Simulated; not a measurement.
# CO on a TiAl(101) slab cut from the P4/mmm phase: a probe moved over the surface at fixed height

A grid of calculations on CO on a TiAl(101) slab cut from the P4/mmm phase (12 atoms of substrate and one adsorbate in a 2 × 1 cell), to see where the energy is lowest and how it rises around there.

Computed with an electronic-structure code (DFT PBE+D3(BJ), scalar-relativistic, plane waves, PAW, unless a step's input says otherwise).

5 further runs of the same task are left out: 1 that didn't finish, 4 set aside as unsound or not needed.

## 1. The system as given

Symmetry: P4/mmm, No. 123, tetragonal system. Conventional cell: a = 2.782 Å, b = 2.782 Å, c = 4.015 Å, α = 90.00°, β = 90.00°, γ = 90.00°. Ti (site symmetry 4/mmm) has 4 Ti at 2.78 Å and 8 Al at 2.81 Å as nearest neighbours. Al (site symmetry 4/mmm) has 4 Al at 2.78 Å and 8 Ti at 2.81 Å as nearest neighbours.

As a file:

```cif
data_structure
_symmetry_space_group_name_H-M 'P 1'
_symmetry_Int_Tables_number 1
_cell_length_a 2.7820
_cell_length_b 2.7820
_cell_length_c 4.0151
_cell_angle_alpha 90.000
_cell_angle_beta 90.000
_cell_angle_gamma 90.000
_cell_volume 31.08
loop_
_atom_site_label
_atom_site_type_symbol
_atom_site_fract_x
_atom_site_fract_y
_atom_site_fract_z
_atom_site_occupancy
Ti1 Ti 0.00000 0.00000 0.00000 1
Al1 Al 0.50000 0.50000 0.50000 1
```

This cell was relaxed beforehand with the same method: volume 15.54 Å³/atom, gap on the mesh none (metal).

## 2. The grid

Atoms count from 1 in the order of the input.

CO (O end down) is moved over the surface cell at a fixed height above a rigid substrate; the origin of the map has the adsorbate above Al11; the height is held at 3.60 Å.

First coordinate, position of O13 along the first surface vector, from above Al11: 4 values from 0.00 to 0.75, periodic. Second coordinate, position of O13 along the second surface vector, from above Al11: 4 values from 0.00 to 0.75, periodic.

Nothing else is relaxed. Points are written as (first, second).

The two vectors of the plane (Å): (2.782, 0.000, 0.000); (0.000, 4.885, 0.000).

Of the runs on the grid, 8 are shown in the steps below; the others differ only in the two coordinates.

## 3. Point (0/4, 0/4) of the map's two axes

A dipole layer in the vacuum cancels the field that periodic copies would set up if the slab's two faces differ.

The input, input.yaml:

```yaml
crystal:
  lattice:
    - [5.5640821095, 0.0, 0.0]
    - [0.0, 4.8847198225, 0.0]
    - [0.0, 0.0, 23.7242850386]
  atoms:
    - { symbol: Ti, position: [0.0, 0.3243752816, 0.1686036057] }
    - { symbol: Ti, position: [0.5, 0.3243752816, 0.1686036057] }
    - { symbol: Al, position: [0.25, 0.8243752816, 0.1686036057] }
    - { symbol: Al, position: [0.75, 0.8243752816, 0.1686036057] }
    - { symbol: Ti, position: [0.0, 0.6397042922, 0.2654835152] }
    - { symbol: Ti, position: [0.5, 0.6397042922, 0.2654835152] }
    - { symbol: Al, position: [0.25, 0.1422936993, 0.2644467] }
    - { symbol: Al, position: [0.75, 0.1422936993, 0.2644467] }
    - { symbol: Ti, position: [0.0, 0.9635566543, 0.3586694966] }
    - { symbol: Ti, position: [0.5, 0.9635566543, 0.3586694966] }
    - { symbol: Al, position: [0.25, 0.4605914795, 0.3656289336] }
    - { symbol: Al, position: [0.75, 0.4605914795, 0.3656289336] }
    - { symbol: O, position: [0.25, 0.4605914795, 0.5173721787] }
    - { symbol: C, position: [0.25, 0.4605914795, 0.5658457153] }
basis:
  ecutwfc: 420
kpoints:
  mp_grid: { grid: [5, 6, 1] }
hamiltonian:
  xc: pbe
  pseudopotentials: { kind: paw, paw: { folder: soft_1 } }
  dispersion: d3bj
scf:
  occupations: { method: gaussian, width: 0.1 }
output:
  forces: true
  eigenvalues: true
efield:
  axis: 3
  dipole_correction: true
  ramp_width: 0.04
```

Launch:

```
dft run input.yaml --threads 4 --pin off --max-ram 12288MiB --backend cpu --events-out ev --progress --plain --runs-dir out
```

What it wrote, shortened:

```text
Warning: RAYON_NUM_THREADS=4 ignored (pool sized by the plan → 4); use --threads N
[...]
Pseudopotentials: kind: paw
Pseudopotential: Ti, paw, valence charge 12, recommended cutoff 420 eV (normal), <dir>
Pseudopotential: Al, paw, valence charge 3, recommended cutoff 420 eV (normal), <dir>
Pseudopotential: O, paw, valence charge 6, recommended cutoff 420 eV (normal), <dir>
Pseudopotential: C, paw, valence charge 4, recommended cutoff 420 eV (normal), <dir>
Functional definition: PBE
[...]
Crystal: 14 atoms, lattice volume = 644.802 Å³
Basis set: ecut = 420 eV, 12625 PW (Γ), exchange–correlation on 80×72×320 points (8 copies of the dense FFT grid, shifted against one another)
[...]
Fermi energy:    0.722137 eV
Dipole field:    D = -0.010250 V/Å  (p = -0.036527 e·Å, saw-weighted, corrected)
Work function:   Φ+ = 4.4239 eV   Φ− = 4.1807 eV
Levels:          The Fermi level and band energies are counted from a zero that moves with the ramp; work functions are not
[...]
--- Forces (eV/Å), atoms counted from 1 ---
  atom   1  Ti    -0.00089390    -0.01488904     0.30999507
  atom   2  Ti     0.00089390    -0.01488904     0.30999507
  atom   3  Al     0.00000000     0.01186999    -0.30658424
  atom   4  Al    -0.00000000     0.01068100    -0.30734136
  atom   5  Ti     0.00006092    -0.00751312    -0.00015854
  atom   6  Ti    -0.00006092    -0.00751312    -0.00015854
  atom   7  Al    -0.00000000     0.00030446     0.00312678
  atom   8  Al    -0.00000000    -0.00206650     0.00531138
[...]
--- Band table (eV; the first three rows and the last of 12) ---
[...]
```

Run time: 18 s. Hardware: 4 threads of Arm Neoverse V2, shared host; peak memory 1.3 GiB.

This gives work function 4.42 eV (top face), 4.18 eV (bottom face); dipole along +c -0.037 e·Å per cell.

## 4. Grid point (0/4, 2/4) of the map's two axes

input.yaml, as its differences from that of step 3:

```diff
@@ -18,4 +18,4 @@
     - { symbol: Al, position: [0.75, 0.4605914795, 0.3656289336] }
-    - { symbol: O, position: [0.25, 0.4605914795, 0.5173721787] }
-    - { symbol: C, position: [0.25, 0.4605914795, 0.5658457153] }
+    - { symbol: O, position: [0.25, 0.9605914795, 0.5173721787] }
+    - { symbol: C, position: [0.25, 0.9605914795, 0.5658457153] }
 basis:
```

Launch:

```
dft run input.yaml --threads 4 --pin off --max-ram 12288MiB --backend cpu --events-out ev --progress --plain --runs-dir out
```

What it wrote, shortened:

```text
[...]
SCF converged after 12 iterations
Free energy (F): -19042.733091 eV
[...]
E sigma→0 (E₀):  -19042.697904 eV
Entropy (-TS):   -0.070373 eV (-5.027 meV/atom)
Fermi energy:    0.729963 eV
Dipole field:    D = -0.009151 V/Å  (p = -0.032609 e·Å, saw-weighted, corrected)
Work function:   Φ+ = 4.3973 eV   Φ− = 4.1802 eV
[...]
  atom   2  Ti    -0.00063301    -0.01520324     0.31110028
  atom   3  Al     0.00000000     0.01163770    -0.30724555
  atom   4  Al     0.00000000     0.01133204    -0.30699351
  atom   5  Ti    -0.00029099    -0.00715271     0.00046637
  atom   6  Ti     0.00029099    -0.00715271     0.00046637
  atom   7  Al    -0.00000000     0.00066035     0.00707884
  atom   8  Al    -0.00000000    -0.00103447     0.00215239
[...]
--- Band table (eV; the first three rows and the last of 12) ---
[...]
```

It took 20 s on 4 threads of Arm Neoverse V2, shared host; peak memory 1.4 GiB.

Read from this run: work function 4.40 eV (top face), 4.18 eV (bottom face); dipole along +c -0.033 e·Å per cell.

## 5. Grid point (2/4, 0/4) of the map's two axes

input.yaml, as its differences from that of step 4:

```diff
@@ -18,4 +18,4 @@
     - { symbol: Al, position: [0.75, 0.4605914795, 0.3656289336] }
-    - { symbol: O, position: [0.25, 0.9605914795, 0.5173721787] }
-    - { symbol: C, position: [0.25, 0.9605914795, 0.5658457153] }
+    - { symbol: O, position: [0.5, 0.4605914795, 0.5173721787] }
+    - { symbol: C, position: [0.5, 0.4605914795, 0.5658457153] }
 basis:
```

Launch:

```
dft run input.yaml --threads 4 --pin off --max-ram 12288MiB --backend cpu --events-out ev --progress --plain --runs-dir out
```

What it wrote, shortened:

```text
[...]
SCF converged after 12 iterations
Free energy (F): -19042.710884 eV
[...]
E sigma→0 (E₀):  -19042.675144 eV
Entropy (-TS):   -0.071481 eV (-5.106 meV/atom)
Fermi energy:    0.713733 eV
Dipole field:    D = -0.011158 V/Å  (p = -0.039761 e·Å, saw-weighted, corrected)
Work function:   Φ+ = 4.4452 eV   Φ− = 4.1805 eV
[...]
  atom   2  Ti    -0.00000000    -0.01359942     0.31067057
  atom   3  Al     0.00060038     0.01145948    -0.30718643
  atom   4  Al    -0.00060038     0.01145948    -0.30718643
  atom   5  Ti     0.00000000    -0.00680208    -0.00049097
  atom   6  Ti     0.00000000    -0.00887568     0.00256130
  atom   7  Al    -0.00025754    -0.00023422     0.00419511
  atom   8  Al     0.00025754    -0.00023422     0.00419511
[...]
--- Band table (eV; the first three rows and the last of 12) ---
[...]
```

Wall time 16 s (4 threads of Arm Neoverse V2, shared host); peak memory 1.3 GiB.

From the log: work function 4.45 eV (top face), 4.18 eV (bottom face); dipole along +c -0.040 e·Å per cell.

## 6. The run at (2/4, 2/4) of the map's two axes

input.yaml, as its differences from that of step 5:

```diff
@@ -18,4 +18,4 @@
     - { symbol: Al, position: [0.75, 0.4605914795, 0.3656289336] }
-    - { symbol: O, position: [0.5, 0.4605914795, 0.5173721787] }
-    - { symbol: C, position: [0.5, 0.4605914795, 0.5658457153] }
+    - { symbol: O, position: [0.5, 0.9605914795, 0.5173721787] }
+    - { symbol: C, position: [0.5, 0.9605914795, 0.5658457153] }
 basis:
```

Launch:

```
dft run input.yaml --threads 4 --pin off --max-ram 12288MiB --backend cpu --events-out ev --progress --plain --runs-dir out
```

What it wrote, shortened:

```text
[...]
SCF converged after 12 iterations
Free energy (F): -19042.742541 eV
[...]
E sigma→0 (E₀):  -19042.707308 eV
Entropy (-TS):   -0.070468 eV (-5.033 meV/atom)
Fermi energy:    0.723173 eV
Dipole field:    D = -0.009784 V/Å  (p = -0.034864 e·Å, saw-weighted, corrected)
Work function:   Φ+ = 4.4125 eV   Φ− = 4.1804 eV
[...]
  atom   2  Ti    -0.00000000    -0.01409970     0.31320779
  atom   3  Al    -0.00036429     0.01160540    -0.30717610
  atom   4  Al     0.00036429     0.01160540    -0.30717610
  atom   5  Ti     0.00000000    -0.00133032     0.00456937
  atom   6  Ti     0.00000000    -0.01558611    -0.00438942
  atom   7  Al     0.00064252     0.00066258     0.00424784
  atom   8  Al    -0.00064252     0.00066258     0.00424784
[...]
--- Band table (eV; the first three rows and the last of 12) ---
[...]
```

It took 20 s on 4 threads of Arm Neoverse V2, shared host; peak memory 1.4 GiB.

This gives work function 4.41 eV (top face), 4.18 eV (bottom face); dipole along +c -0.035 e·Å per cell.

## 7. Point (1/4, 2/4) of the map's two axes

input.yaml, as its differences from that of step 6:

```diff
@@ -18,4 +18,4 @@
     - { symbol: Al, position: [0.75, 0.4605914795, 0.3656289336] }
-    - { symbol: O, position: [0.5, 0.9605914795, 0.5173721787] }
-    - { symbol: C, position: [0.5, 0.9605914795, 0.5658457153] }
+    - { symbol: O, position: [0.375, 0.9605914795, 0.5173721787] }
+    - { symbol: C, position: [0.375, 0.9605914795, 0.5658457153] }
 basis:
```

Launch:

```
dft run input.yaml --threads 4 --pin off --max-ram 12288MiB --backend cpu --events-out ev --progress --plain --runs-dir out
```

What it wrote, shortened:

```text
[...]
SCF converged after 12 iterations
Free energy (F): -19042.737835 eV
[...]
E sigma→0 (E₀):  -19042.702625 eV
Entropy (-TS):   -0.070420 eV (-5.030 meV/atom)
Fermi energy:    0.726532 eV
Dipole field:    D = -0.009472 V/Å  (p = -0.033754 e·Å, saw-weighted, corrected)
Work function:   Φ+ = 4.4050 eV   Φ− = 4.1803 eV
[...]
  atom   2  Ti    -0.00039013    -0.01435822     0.31255948
  atom   3  Al    -0.00022465     0.01166203    -0.30723899
  atom   4  Al     0.00024342     0.01142717    -0.30705150
  atom   5  Ti    -0.00083380    -0.00281387     0.00340156
  atom   6  Ti    -0.00050961    -0.01280370    -0.00285531
  atom   7  Al     0.00055700     0.00082913     0.00619998
  atom   8  Al    -0.00037183    -0.00034235     0.00265750
[...]
--- Band table (eV; the first three rows and the last of 16) ---
[...]
```

It took 26 s on 4 threads of Arm Neoverse V2, shared host; peak memory 1.5 GiB.

From the log: work function 4.40 eV (top face), 4.18 eV (bottom face); dipole along +c -0.034 e·Å per cell.

(Continued in part 2 of 4.)
